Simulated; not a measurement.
# Nb2CN (R-3m): band structure with PBEsol

Aim: the band structure of Nb2CN with PBEsol.

All numbers are computed with an electronic-structure code; they aren't measurements. Logs are shortened: lines on timing, memory, paths and dates and some standing lists are left out, and cuts for length are marked.

## 1. The structure

It takes space group R-3m (No. 166, trigonal). The conventional cell has a = 3.177 Å, b = 3.177 Å, c = 15.570 Å, α = 90.00°, β = 90.00°, γ = 120.00°. Nb (site symmetry 3m) has 3 C at 2.19 Å and 3 N at 2.31 Å as nearest neighbours. N (site symmetry -3m) is surrounded by 6 Nb at 2.31 Å. C (site symmetry -3m) is surrounded by 6 Nb at 2.19 Å.

The cell comes from a database or a generator and needn't be the stable form of this composition.

## 2. Band structure, PBEsol

Contents of input.yaml:

```yaml
crystal:
  lattice:
    - [1.5884150164, 0.9170718373, 5.1899650996]
    - [-1.5884150164, 0.9170718373, 5.1899650996]
    - [0.0, -1.8341436746, 5.1899650996]
  atoms:
    - { symbol: Nb, position: [0.256596, 0.256596, 0.256596] }
    - { symbol: Nb, position: [0.743404, 0.743404, 0.743404] }
    - { symbol: "N", position: [0.5, 0.5, 0.5] }
    - { symbol: C, position: [0.0, 0.0, 0.0] }
hamiltonian:
  xc: pbesol
  pseudopotentials: { kind: paw }
kpoints:
  mp_grid: { grid: [10, 10, 10] }
  band_path:
    path:
      - [[0.0, 0.0, 0.0], [0.5, 0.0, 0.0], [0.5, 0.1874821538, -0.1874821538]]
      - [[0.8125178462, 0.5, 0.1874821538], [0.5, 0.5, 0.5], [0.0, 0.0, 0.0], [0.3437410769, 0.0, -0.3437410769]]
      - [[0.6562589231, 0.3437410769, 0.0], [0.5, 0.5, 0.0], [0.6562589231, 0.6562589231, 0.1874821538], [0.5, 0.5, 0.5]]
      - [[0.5, 0.0, 0.0], [0.8125178462, 0.3437410769, 0.3437410769]]
    npoints: 14
scf:
  occupations: { method: fermi_dirac, width: 0.05 }
  n_extra_bands: 10
output:
  forces: true
  stress: true
  eigenvalues: true
  fatbands: true
```

Potentials or basis: built-in PAW.

Started as:

```bash
dft run input.yaml --threads 2 --pin off --max-ram 5632MiB --backend cpu --events-out ev --progress --plain --runs-dir out
```

Log:

```text
Warning: RAYON_NUM_THREADS=2 ignored (pool sized by the plan → 2); use --threads N
basis.fft_grid_basis auto: the FFT boxes are laid along the combinations [[1, 0, -1], [0, 1, -1], [0, 0, 1]] of the cell's own vectors, 3.177, 3.177 and 5.505 Å long. The dense box has 24×24×40 points. Along the cell's own vectors, as sized, it would have 40×40×40, 2.78 times as many. Of the 12 symmetry operations that the crystal satisfies within crystal.symmetry.tolerance (time reversal apart; of a slab, those that keep its plane) the dense box along the cell's own vectors carries 12, and the one as laid loses 8 of those. basis.fft_grid_basis: typed keeps the cell's own vectors: state it where this run's energies or levels are differenced outside the engine with another run's, or held beside a run that keeps those vectors.
scf.n_extra_bands = 10 over 18 filled bands (N_el = 35.0): the run solves 28 bands
Engine: dft, aarch64-unknown-linux-gnu
Pseudopotentials: kind: paw
Pseudopotential: Nb, paw, valence charge 13, recommended cutoff 420 eV (normal), Nb.paw
Pseudopotential: N, paw, valence charge 5, recommended cutoff 420 eV (normal), N.paw
Pseudopotential: C, paw, valence charge 4, recommended cutoff 420 eV (normal), C.paw
Functional definition: PBEsol
  exchange = pbesol_x
  correlation = pbesol_c
Crystal: 4 atoms, lattice volume = 45.361 Å³
Basis set: ecut = 420 eV, 893 PW (Γ), FFT grids on a1−a3, a2−a3, a3, exchange–correlation on 48×48×80 points (8 copies of the dense FFT grid, shifted against one another)
Bands: 28, of which v1, the nominal top of the filled ones, is band 18 counted from 1 (17 counted from 0)
Symmetry: 12 space group operations
Space group: R-3m (ITA 166), of the structure as read, at distance tolerance 3.6e-5 Å
k-points: 116 of 1000
Non-local potential: Nb, projectors of the file, l = 0: 3, l = 1: 2, l = 2: 2, l = 3: 1
Non-local potential: N, projectors of the file, l = 0: 2, l = 1: 2, l = 2: 1
Non-local potential: C, projectors of the file, l = 0: 2, l = 1: 2, l = 2: 1
PAW form: soft (Blöchl's): semilocal exchange-correlation on the pseudo side does not see the compensation charge
PAW frozen core: Nb, regenerated for the run's functional, and the local potential with it (the file was generated under x = pbe(κ = 0.804, μ = 0.2195149727645171), c = pbe(β = 0.06672455060314922))
PAW frozen core: N, regenerated for the run's functional, and the local potential with it (the file was generated under x = pbe(κ = 0.804, μ = 0.2195149727645171), c = pbe(β = 0.06672455060314922))
PAW frozen core: C, regenerated for the run's functional, and the local potential with it (the file was generated under x = pbe(κ = 0.804, μ = 0.2195149727645171), c = pbe(β = 0.06672455060314922))
PAW one-centre angular grid: Nb, 590 points (default); XC on 64 Gauss nodes
PAW one-centre angular grid: N, 110 points (default); XC on 64 Gauss nodes
PAW one-centre angular grid: C, 110 points (default); XC on 64 Gauss nodes
Initial density: superposition of atomic densities (neutral atoms: chi_scale 0, normalization atom), corrected by the library's trained network
Initial wavefunctions: pseudopotential atomic-orbital guess
Functional: x = pbesol(κ = 0.804, μ = 0.12345679012345678), c = pbesol(β = 0.046)
SCF iter   1: F=—  HF=-9619.716796 eV  |F-HF|=—  |Δ(HF+E_count)|=         —  Δρ=1.06e-2  dr2=7.72e-2  ethr=1.77e-3  ⟨swp⟩=5.7  Hψ=14450  notcnv=0  defer=26
preconditioner: auto → Kerker (q_TF=auto, 2.613 Å⁻¹)  [metal: Δε(μ)=0.002 eV  Ē_g=10.534 eV  σ=0.050 eV  W_gap=0.01  n_scr=16 (ndim 8)  ℏωp=24.0 eV  f_vac=0.000  D(μ)=1.35/eV (n_scr^D=8)]
SCF iter   2: F=—  HF=-9619.705690 eV  |F-HF|=—  |Δ(HF+E_count)|=   1.11e-2  Δρ=5.66e-3  dr2=2.91e-2  ethr=2.21e-4  ⟨swp⟩=1.6  Hψ=4280  notcnv=0  defer=175
SCF iter   3: F=—  HF=-9619.699633 eV  |F-HF|=—  |Δ(HF+E_count)|=   6.06e-3  Δρ=1.00e-3  dr2=1.69e-3  ethr=8.32e-5  ⟨swp⟩=2.2  Hψ=4629  notcnv=0  defer=175
SCF iter   4: F=—  HF=-9619.699152 eV  |F-HF|=—  |Δ(HF+E_count)|=   4.81e-4  Δρ=2.45e-4  dr2=5.59e-5  ethr=4.82e-6  ⟨swp⟩=2.2  Hψ=3755  notcnv=0  defer=175
SCF iter   5: F=—  HF=-9619.699140 eV  |F-HF|=—  |Δ(HF+E_count)|=   1.15e-5  Δρ=5.65e-5  dr2=1.42e-6  ethr=1.60e-7  ⟨swp⟩=2.1  Hψ=3834  notcnv=0  defer=175
SCF iter   6: F=-9619.699140 eV  HF=-9619.699140 eV  |F-HF|=1.11e-8  |Δ(HF+E_count)|=   2.54e-7  Δρ=1.07e-5  dr2=4.40e-8  ethr=2.86e-10  ⟨swp⟩=8.4  Hψ=14243  notcnv=0
SCF 1 converged in 6 iterations: F = -9619.699140 eV  dr2 = 4.40e-8
NSCF: frozen V_eff on 130 k-points
SCF converged after 6 iterations
Free energy (F): -9619.699140 eV
Harris-Foulkes:  -9619.699140 eV  (|F-HF|=1.11e-8)
Internal energy: -9619.687892 eV  (E = F + TS)
E sigma→0 (E₀):  -9619.693516 eV
Entropy (-TS):   -0.011248 eV (-2.812 meV/atom)
Fermi energy:    18.549844 eV
--- Per-component energies (eV) ---
  E_band       = -75.927507
  E_kinetic    = 1006.804330
  E_local      = -1494.687722  (includes V_loc(G=0)·N_el)
  E_nonlocal   = 310.744229
  E_hartree    = 451.889988
  E_xc         = -457.653109
  E_vxc        = -562.343685  (∫ρ·V_xc dr)
  E_paw        = -6250.926592  (= ΣΔE_a)
  E_vpaw       = -240.223478  (= ΣTr[D̂ρ^β])
  E_aug_tail   = 0.000102  (compensation charges beyond the density's cutoff)
  E_ewald      = -3186.285736
  E_core_change = 0.426617  (= ΣΔE_core)
  E_smearing   = -0.011248  (= −TS)
  E_closure    = 0.000000  (closes the sum)
  Σ components = -9619.699140   (vs F -9619.699140, Δ=0.00e0)
--- Forces (eV/Å), atoms counted from 1 ---
  atom   1  Nb     0.00000000    -0.00000000    -0.08992223
  atom   2  Nb     0.00000000     0.00000000     0.08992223
  atom   3  N     -0.00000000     0.00000000     0.00000000
  atom   4  C     -0.00000000    -0.00000000     0.00000000
  max |Σ_I F_I| component: 2.78e-17 eV/Å
--- Stress (GPa, compression-positive) ---
      -12.715783       0.000000       0.000000
        0.000000     -12.715783       0.000000
        0.000000       0.000000     -12.503173
  P = ⅓ Tr σ = -12.6449 GPa (-126.449 kbar)
--- Band table (eV; the first three rows and the last of 116) ---
  k-point 0: bands = ["-37.3584", "-37.2366", "-13.9716", "-13.1864", "-13.1864", "-13.0996", "-13.0896", "-13.0896", "2.7270", "7.1614", "10.5793", "12.8234", "12.8234", "16.6553", "16.7849", "16.7849", "16.9698", "16.9698", "17.1978", "18.7495", "18.7495", "20.4890", "20.4890", "21.6220", "22.7899", "24.3905", "26.4472", "26.4472"]
  k-point 1: bands = ["-37.3492", "-37.2331", "-13.9419", "-13.2524", "-13.2016", "-13.1527", "-13.1025", "-13.1013", "2.8524", "7.0620", "10.8388", "12.9438", "13.0003", "15.3975", "15.9302", "16.0126", "17.0010", "17.7201", "17.8688", "19.0923", "19.8053", "20.1504", "20.4615", "21.6389", "23.5542", "24.9202", "26.0995", "26.2990"]
  k-point 2: bands = ["-37.3241", "-37.2245", "-13.8609", "-13.4106", "-13.3108", "-13.2408", "-13.1322", "-13.1285", "3.1444", "6.9319", "11.4390", "13.2500", "13.3558", "13.7382", "15.0178", "15.2677", "16.8101", "18.5641", "18.7374", "19.6737", "19.6786", "20.6804", "20.7074", "22.0823", "24.5200", "25.3518", "25.9174", "26.9938"]
  k-point 115: bands = ["-37.3323", "-37.2633", "-13.7106", "-13.3875", "-13.1678", "-13.1678", "-13.1087", "-13.1087", "3.1091", "6.3107", "12.6790", "13.6020", "13.9277", "13.9277", "14.1733", "14.1733", "17.8843", "17.8843", "18.4609", "19.1554", "19.1554", "19.2867", "21.7515", "21.7515", "24.2562", "24.2562", "25.3124", "26.0936"]
```

Wall time 5.3 s (2 threads of Arm Neoverse V2, shared host); peak memory 0.39 GiB.

Results:

- Free energy: -9619.6991 eV
- Pressure: -12.6 GPa
- Largest force: 0.090 eV/Å
- Band gap on the k mesh: none (metal or under the smearing width)

Forces on the atoms (eV/Å):
```
Nb   0.000  0.000 -0.090
Nb   0.000  0.000  0.090
N    0.000  0.000  0.000
C    0.000  0.000  0.000
```

Levels at the corners of the path, in eV from the Fermi level:
| point | band 13 | band 14 | band 15 | band 16 | band 17 | band 18 | band 19 | band 20 | band 21 | band 22 |
| --- | --- | --- | --- | --- | --- | --- | --- | --- | --- | --- |
| Γ | -5.73 | -1.89 | -1.76 | -1.76 | -1.58 | -1.58 | -1.35 | 0.20 | 0.20 | 1.94 |
| L | -5.29 | -4.63 | -4.56 | -4.38 | -1.96 | 0.16 | 2.00 | 2.49 | 2.73 | 2.75 |
| B1 | -5.28 | -4.93 | -4.88 | -4.28 | -0.34 | -0.14 | 1.31 | 1.96 | 2.56 | 2.65 |
| B | -5.28 | -4.93 | -4.88 | -4.28 | -0.34 | -0.14 | 1.31 | 1.96 | 2.56 | 2.65 |
| Z | -4.62 | -4.62 | -4.38 | -4.38 | -0.67 | -0.67 | -0.09 | 0.61 | 0.61 | 0.74 |
| Γ | -5.73 | -1.89 | -1.76 | -1.76 | -1.58 | -1.58 | -1.35 | 0.20 | 0.20 | 1.94 |
| X | -5.31 | -4.98 | -4.82 | -4.29 | -0.35 | 0.37 | 0.87 | 1.92 | 2.57 | 2.70 |
| Q | -5.31 | -4.98 | -4.82 | -4.29 | -0.35 | 0.37 | 0.87 | 1.92 | 2.57 | 2.70 |
| F | -5.70 | -4.37 | -4.33 | -2.63 | -2.51 | 1.73 | 1.77 | 1.94 | 2.75 | 2.98 |
| P1 | -5.58 | -4.63 | -4.33 | -2.77 | -2.63 | 1.56 | 1.68 | 1.99 | 2.66 | 2.94 |
| Z | -4.62 | -4.62 | -4.38 | -4.38 | -0.67 | -0.67 | -0.09 | 0.61 | 0.61 | 0.74 |
| L | -5.29 | -4.63 | -4.56 | -4.38 | -1.96 | 0.16 | 2.00 | 2.49 | 2.73 | 2.75 |
| P | -5.58 | -4.63 | -4.33 | -2.77 | -2.63 | 1.56 | 1.68 | 1.99 | 2.66 | 2.94 |

Caveat: the pressure holds a Pulay correction of +0.3 GPa for the finite cutoff; the PAW data sets come from PBE, with cores solved anew for the run's functional, which leaves a small shift of forces and pressure.

## 3. For comparison

An earlier run on the cell as given: functional PBEsol; potentials or basis built-in PAW; cutoff 420 eV (not typed: the program's choice for these potentials); k mesh 10 × 10 × 10; occupations fermi-dirac, width 0.05 eV; no spin polarisation.

- Pressure: -12.6 GPa
- Largest force: 0.090 eV/Å
- Band gap on the k mesh: none (metal or under the smearing width)
